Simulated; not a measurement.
Program: an electronic-structure code.

Input file:

```yaml
crystal:
  lattice:
    - [6.671036, 0.0, 0.0]
    - [0.0, 6.671036, 0.0]
    - [0.0, 0.0, 6.671036]
  atoms:
    - { symbol: Li, position: [0.37188477, -0.18610039, 0.18692257] }
    - { symbol: Li, position: [0.37756879, 0.39770173, 0.74738033] }
    - { symbol: Ca, position: [0.41718656, 0.42621322, 0.12160255] }
    - { symbol: Si, position: [0.15999142, 0.12119561, -0.12794113] }
    - { symbol: Li, position: [0.19401792, 0.26606825, 0.44260704] }
    - { symbol: Ca, position: [-0.26460282, -0.24789644, 0.61507984] }
    - { symbol: Si, position: [0.17900994, 0.71783289, -0.10786092] }
    - { symbol: Li, position: [0.95765139, 0.35080919, 0.71513474] }
    - { symbol: Li, position: [0.03947795, 1.01840066, 0.49126097] }
    - { symbol: Ca, position: [-0.07378347, 0.43966063, 0.14783575] }
    - { symbol: Si, position: [0.66190178, 0.15988198, 0.8142649] }
    - { symbol: Li, position: [0.39419934, 0.92156409, 0.66935474] }
    - { symbol: Li, position: [0.60776373, 0.24940064, 0.47012298] }
    - { symbol: Ca, position: [0.82047441, -0.06161465, 0.09127541] }
    - { symbol: Si, position: [0.21880403, 0.69153834, 0.46280579] }
basis:
  ecutwfc: 420.0
kpoints:
  mp_grid: { grid: [1, 1, 1] }
hamiltonian:
  xc: pbe
  dispersion: d3bj
scf:
  occupations: { method: fermi_dirac, width: 0.05 }
  lower_state_search: "off"
  max_iter: 57
md:
  timestep: 1
  n_steps: 25
  ensemble: nvt
  temperature: 2400.0
  initial_velocities: maxwell_boltzmann
  seed: 609401
  friction: 0.05
```

Run as:

```bash
$ dft run input.yaml --threads 1 --pin off --max-ram 3072MiB --backend cpu --events-out ev --progress --plain --runs-dir out
```

**Question.** What happens when this is run?

**Answer.** The input was rejected before any iteration.

```
Error: YAML parse error: error: line 36 column 13: unknown variant `nvt`, expected one of nve, nve_milne, nvt_langevin, nvt_nose_hoover, npt_langevin
  --> <input>:36:13
   |
34 |   timestep: 1
35 |   n_steps: 25
36 |   ensemble: nvt
   |             ^ unknown variant `nvt`, expected one of nve, nve_milne, nvt_langevin, nvt_nose_hoover, npt_langevin
37 |   temperature: 2400.0
38 |   initial_velocities: maxwell_boltzmann
```

The PBE-D3(BJ) dynamics run behind this (15 atoms in its input) lasted 0.02 s of wall time on one thread of Arm Neoverse V2. The host was shared, so the time is rough. The program was a development build.
